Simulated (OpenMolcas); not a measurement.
# C2H8OSi (SMILES CC[SiH2]O): a chain of runs, part 3 of 3

OpenMolcas 26.06. The steps go on from the part before.

## (6) The energy along one coordinate at MC-PDFT[tPBE](2,2)/ANO-RCC-VDZP (DKH2, RICD fitting) (run 5)

step5.input

```
* C2H8OSi MC-PDFT
>>> COPY $CurrDir/step2.RasOrb $Project.RasOrb
>>> ForEach K in (1, 2, 3, 4, 5, 6, 7, 8, 9)

&GATEWAY
  Coord
  $CurrDir/point$K.xyz
  Basis
  ANO-RCC-VDZP
  Group
  NoSym
  RICD

&SEWARD

&RASSCF
  FileOrb
  $Project.RasOrb
  Spin
  1
  Nactel
  2 0 0
  Inactive
  20
  Ras2
  2
  OrbListing
  Nothing

&MCPDFT
  KSDFT
  T:PBE
>>> EndDo
```

Run with:

```sh
$ export MOLCAS_MEM=1860
$ pymolcas step5.input > step5.log
```

Log:

```text
--- Start Module: gateway ---

                                              &GATEWAY

                       available to each process: 1.9 GB of memory, 1 thread

++    Symmetry information:
      ---------------------

                    Character Table for C1

                             E
                    a        1  x, y, xy, Rz, z, xz, Ry, yz, Rx, I
--

++    Basis set information:
      ----------------------

      Basis set label: C.ANO-RCC...3S2P1D.

      Electronic valence basis set:
      ------------------
      Associated Effective Charge   6.000000 au
      Associated Actual Charge      6.000000 au
      Nuclear Model: Point charge

      Shell  nPrim  nBasis  Cartesian Spherical Contaminant
         s      14       3        X
         p       9       2        X
         d       4       1                 X

      Basis set label: SI.ANO-RCC...4S3P1D.

      Electronic valence basis set:
      ------------------
      Associated Effective Charge  14.000000 au
      Associated Actual Charge     14.000000 au
      Nuclear Model: Point charge

      Shell  nPrim  nBasis  Cartesian Spherical Contaminant
         s      17       4        X
         p      12       3        X
         d       5       1                 X

      Basis set label: O.ANO-RCC...3S2P1D.

      Electronic valence basis set:
      ------------------
      Associated Effective Charge   8.000000 au
      Associated Actual Charge      8.000000 au
      Nuclear Model: Point charge

      Shell  nPrim  nBasis  Cartesian Spherical Contaminant
         s      14       3        X
         p       9       2        X
         d       4       1                 X

      Basis set label: H.ANO-RCC...2S1P.

      Electronic valence basis set:
      ------------------
      Associated Effective Charge   1.000000 au
      Associated Actual Charge      1.000000 au
      Nuclear Model: Point charge

      Shell  nPrim  nBasis  Cartesian Spherical Contaminant
         s       8       2        X
         p       4       1        X
--

++    Molecular structure info:
      -------------------------

                    ************************************************
                    **** Cartesian Coordinates / bohr, angstrom ****
                    ************************************************

     Center  Label                x              y              z                     x              y              z
        1      C1              -2.748119      -0.668698      -0.439947             -1.454242      -0.353860      -0.232810
        2      C2              -0.350246      -1.198011       1.073723             -0.185342      -0.633960       0.568190
        3      SI3              2.562200       0.187914      -0.360957              1.355858       0.099440      -0.191010
[... 8 lines of this table left out ...]
       12      H12              1.428365       3.966233      -2.003696              0.755858       2.098840      -1.060310

                    ***************************************
                    *    InterNuclear Distances / bohr    *
                    ***************************************

               1 C1            2 C2            3 SI3           4 O4            5 H5            6 H6
    1 C1       0.000000
    2 C2       2.884643        0.000000
    3 SI3      5.379546        3.530076        0.000000
    4 O4       6.493899        5.532239        3.123700        0.000000
[... 7 lines of this table left out ...]
   12 H12      6.432022        6.269240        4.273156        1.808985        6.662715        5.435539

               7 H7            8 H8            9 H9           10 H10          11 H11          12 H12
    7 H7       0.000000
    8 H8       4.773618        0.000000
    9 H9       4.759086        3.310395        0.000000
   10 H10      8.102707        6.882100        5.610821        0.000000
   11 H11      9.325953        5.614179        5.658965        4.602567        0.000000
   12 H12      8.383327        6.973537        8.045251        5.243207        6.346426        0.000000

                    *******************************************
                    *    InterNuclear Distances / angstrom    *
                    *******************************************

               1 C1            2 C2            3 SI3           4 O4            5 H5            6 H6
    1 C1       0.000000
    2 C2       1.526488        0.000000
    3 SI3      2.846733        1.868036        0.000000
    4 O4       3.436423        2.927535        1.652991        0.000000
[... 7 lines of this table left out ...]
   12 H12      3.403680        3.317539        2.261257        0.957274        3.525757        2.876363

               7 H7            8 H8            9 H9           10 H10          11 H11          12 H12
    7 H7       0.000000
    8 H8       2.526090        0.000000
    9 H9       2.518400        1.751786        0.000000
   10 H10      4.287768        3.641850        2.969118        0.000000
   11 H11      4.935082        2.970896        2.994595        2.435573        0.000000
   12 H12      4.436265        3.690237        4.257363        2.774585        3.358384        0.000000

[... 169 lines left out ...]
      Convergence after 10 iterations
[... 12 lines left out ...]
      conf/sym  11     Coeff  Weight
[... 14 lines left out ...]
      RASSCF energy for state  1                   -444.99368324
[... 42 lines left out ...]
      Dipole Moment (debye):
[... 116 lines left out ...]
      Wave function energy weight                0.00
[... 287 lines left out ...]
      Nuclear repulsion energy =  176.42318368
[... 89 lines left out ...]
      printout of CI-coefficients larger than  0.05 for root  1
[... 9 lines left out ...]
      *                                                    Final results                                                     *
[... 19 lines left out ...]
::    RASSCF root number  1 Total energy:   -445.00476187
[... 90 lines left out ...]
      Spin density orbitals for root   1 are written to the SPDORB.1 file
[... 117 lines left out ...]
      Total MCPDFT energy for state   1                                  -446.16174268
[... 304 lines left out ...]
      Convergence after 10 iterations
[... 12 lines left out ...]
      conf/sym  11     Coeff  Weight
[... 14 lines left out ...]
      RASSCF energy for state  1                   -445.00064717
[... 42 lines left out ...]
      Dipole Moment (debye):
[... 116 lines left out ...]
      Wave function energy weight                0.00
[... 287 lines left out ...]
      Nuclear repulsion energy =  175.49658302
[... 89 lines left out ...]
      printout of CI-coefficients larger than  0.05 for root  1
[... 9 lines left out ...]
      *                                                    Final results                                                     *
[... 19 lines left out ...]
::    RASSCF root number  1 Total energy:   -444.98133980
[... 90 lines left out ...]
      Spin density orbitals for root   1 are written to the SPDORB.1 file
[... 117 lines left out ...]
      Total MCPDFT energy for state   1                                  -446.13605961
[... 304 lines left out ...]
      Convergence after 10 iterations
[... 12 lines left out ...]
      conf/sym  11     Coeff  Weight
[... 14 lines left out ...]
      RASSCF energy for state  1                   -444.94845359
[... 42 lines left out ...]
      Dipole Moment (debye):
[... 116 lines left out ...]
      Wave function energy weight                0.00
[... 282 lines left out ...]
      Nuclear repulsion energy =  174.30268234
[... 89 lines left out ...]
      printout of CI-coefficients larger than  0.05 for root  1
[... 9 lines left out ...]
      *                                                    Final results                                                     *
[... 19 lines left out ...]
::    RASSCF root number  1 Total energy:   -444.91093426
[... 90 lines left out ...]
      Spin density orbitals for root   1 are written to the SPDORB.1 file
[... 117 lines left out ...]
      Total MCPDFT energy for state   1                                  -446.05930929
[... 299 lines left out ...]
      Convergence after 10 iterations
[... 12 lines left out ...]
      conf/sym  11     Coeff  Weight
[... 14 lines left out ...]
      RASSCF energy for state  1                   -444.87831730
[... 42 lines left out ...]
      Dipole Moment (debye):
[... 116 lines left out ...]
      Wave function energy weight                0.00
[... 282 lines left out ...]
      Nuclear repulsion energy =  173.02780651
[... 89 lines left out ...]
      printout of CI-coefficients larger than  0.05 for root  1
[... 9 lines left out ...]
      *                                                    Final results                                                     *
[... 19 lines left out ...]
::    RASSCF root number  1 Total energy:   -444.85534234
[... 90 lines left out ...]
      Spin density orbitals for root   1 are written to the SPDORB.1 file
[... 117 lines left out ...]
      Total MCPDFT energy for state   1                                  -445.99192781
[... 299 lines left out ...]
      Convergence after  9 iterations
[... 12 lines left out ...]
      conf/sym  11     Coeff  Weight
[... 14 lines left out ...]
      RASSCF energy for state  1                   -444.84498095
[... 42 lines left out ...]
      Dipole Moment (debye):
[... 26 lines left out ...]
      Total       -0.1903  -0.4412   1.0183  -0.7956  -0.0065   0.0871   0.0970   0.1061   0.1016  -0.1708

                   H11      H12
      Nuclear      1.0000   1.0000
      Electronic  -1.1518  -0.6539

      Total       -0.1518   0.3461
--

      Natural Bond Order analysis for root number:  1

++    Natural Bond Order analysis
      ---------------------------
      Based on LoProp computed density
      -------------------------------------------------------------------------------------
      Atom A       Atom B       Bond Order
        C2           SI3            0.777
      -------------------------------------------------------------------------------------
      NBO located      1.554 electrons involved in    1 bonds.
      NBO located      0.998 non-bonded electrons on atom C1
      NBO located      0.990 non-bonded electrons on atom C2
      NBO located      0.958 non-bonded electrons on atom SI3
      NBO located      0.997 non-bonded electrons on atom SI3
      NBO located      1.000 non-bonded electrons on atom SI3
      NBO located      1.000 non-bonded electrons on atom SI3
      NBO located      1.000 non-bonded electrons on atom SI3
      NBO located      0.999 non-bonded electrons on atom O4
      The remaining   15.118 electrons are to be considered as diffuse
--

--

      Average orbitals are written to the RASORB file
      Natural orbitals for root   1 are written to the RASORB.1 file
      Spin density orbitals for root   1 are written to the SPDORB.1 file

--- Stop Module: rasscf /rc=_RC_ALL_IS_WELL_ ---
--- Module rasscf spent 3 seconds ---

--- Start Module: mcpdft ---

                                              &MCPDFT

                       available to each process: 1.9 GB of memory, 1 thread

 ###############################################################################
 ###    WARNING: Deprecation warning: KSDF should be replaced                ###
 ###    with FUNC keyword                                                    ###
 ###############################################################################

++    Wave function specifications:
      -----------------------------

      Number of closed shell electrons          40
      Number of electrons in active shells       2
      Max number of holes in RAS1 space          0
      Max nr of electrons in RAS3 space          0
      Number of inactive orbitals               20
      Number of active orbitals                  2
      Number of secondary orbitals              78
      Spin quantum number                      0.0
      State symmetry                             1
      Number of CSFs                             3
      Number of RASSCF root(s) available         1
--

++    Orbital specifications:
      -----------------------

      Symmetry species                           1
                                                 a
      Frozen orbitals                            0
      Inactive orbitals                         20
      Active orbitals                            2
      RAS1 orbitals                              0
      RAS2 orbitals                              2
      RAS3 orbitals                              0
      Secondary orbitals                        78
      Deleted orbitals                           0
      Number of basis functions                100
--

++    MCPDFT specifications:
      ----------------------

      Cholesky decomposition                     On
      Type of calculation                        MC-PDFT
      On-Top Functional                          T:PBE
      Exchange scaling factor                    1.00
      Correlation scaling factor                 1.00
      Wave function energy weight                0.00
--

      Numerical integration parameters
      --------------------------------
      Radial quadrature type:                         MHL
      Size of radial grid:                            75
      Lebedev angular grid:                           29
      Angular grid pruned with the crowding factor:  3.00E+00
                                 and fading factor:  6.00E+00
      Screening threshold for integral computation:   1.00E-11
      Radial quadrature accuracy:                     1.00E-25
      Maximum batch size:                             128
      AO values are stored on disk

++    DFT functional specifications:
      ------------------------------
      Using Libxc version: 6.2.2
      Please cite the following reference:
      S. Lehtola, C. Steigemann, M. J.T. Oliveira, and M. A.L. Marques.,  SoftwareX 7, 1–5 (2018) doi:10.1016/j.softx.2017.11.002

      * Perdew, Burke & Ernzerhof
        - J. P. Perdew, K. Burke, and M. Ernzerhof.,  Phys. Rev. Lett. 77, 3865 (1996) doi:10.1103/PhysRevLett.77.3865
        - J. P. Perdew, K. Burke, and M. Ernzerhof.,  Phys. Rev. Lett. 78, 1396 (1997) doi:10.1103/PhysRevLett.78.1396
      * Perdew, Burke & Ernzerhof
        - J. P. Perdew, K. Burke, and M. Ernzerhof.,  Phys. Rev. Lett. 77, 3865 (1996) doi:10.1103/PhysRevLett.77.3865
        - J. P. Perdew, K. Burke, and M. Ernzerhof.,  Phys. Rev. Lett. 78, 1396 (1997) doi:10.1103/PhysRevLett.78.1396
--
   File JOBOLD not found -- use JOBIPH.
      The MO-coefficients are taken from the file:
      JOBIPH
 Reference MC-SCF energies taken from JOBIPH

++    MC-PDFT RESULTS, STATE 0001
      ---------------------------

      MCSCF reference energy                                             -444.84498095

      Integrated total density:                                                 42.000
      Integrated alpha density before functional transformation:                21.000
      Integrated  beta density before functional transformation:                21.000
      Integrated alpha density  after functional transformation:                21.957
      Integrated  beta density  after functional transformation:                20.043
      Integrated alpha tau     before functional transformation:                 0.000
      Integrated  beta tau     before functional transformation:                 0.000
      Integrated alpha tau      after functional transformation:                 0.000
      Integrated  beta tau      after functional transformation:                 0.000
      NOTE:
      Densities after transformation are intermediate quantities
      and should not be interpreted as real spin densities

      Exchange energy scaling factor                                          1.000000
      Correlation energy scaling factor                                       1.000000

      Integrated alpha exchange energy                                      -21.226393
      Integrated beta  exchange energy                                      -20.477876
      Integrated  correlation   energy                                       -1.388673

      Nuclear Repulsion energy                                            172.23530349
      CASSCF contribution energy                                         -402.88514547
      On-top energy                                                       -43.09294237

      Total MCPDFT energy for state   1                                  -445.97808784
--

::    MCPDFT root number  1 Total energy:   -445.97808784

--- Stop Module: mcpdft /rc=_RC_ALL_IS_WELL_ ---
--- Module mcpdft spent 2 seconds ---

>>> END FOREACH

.##################.
.# Happy landing! #.
.##################.

    Timing: Wall=93.04 User=86.58 System=6.33
```

It took 94 s on 1 thread of Arm Neoverse V1, shared host; peak memory 0.087 GiB.

The scan, from its lowest point:

```csv
H5–C1 (Å),energy (kJ/mol)
0.984,26.7
1.094,0.0
1.203,13.0
1.367,67.4
1.586,160.2
1.859,268.9
2.188,368.9
2.625,445.8
3.281,482.2
```

## (7) Outcome

The summary covers parts 1 to 3.

```
                                                         quantity          value
                               run 1, HF/ANO-RCC-MB: total energy  -444.66201 Eh
                              run 1, HF/ANO-RCC-MB: dipole moment         1.77 D
                                run 1, HF/ANO-RCC-MB: HOMO energy      -12.19 eV
                                run 1, HF/ANO-RCC-MB: LUMO energy        7.19 eV
                              run 1, HF/ANO-RCC-MB: HOMO–LUMO gap       19.38 eV
                    run 2, CASSCF(2,2)/ANO-RCC-VDZP: total energy  -445.00476 Eh
  run 2, CASSCF(2,2)/ANO-RCC-VDZP: dipole moment (CASSCF density)         1.76 D
       run 3, CASPT2(2,2)/ANO-RCC-VDZP: lowest energy of the scan  -445.58885 Eh
    run 4, SC-NEVPT2(2,2)/ANO-RCC-VDZP: lowest energy of the scan  -445.58598 Eh
run 5, MC-PDFT[tPBE](2,2)/ANO-RCC-VDZP: lowest energy of the scan  -446.16174 Eh
```
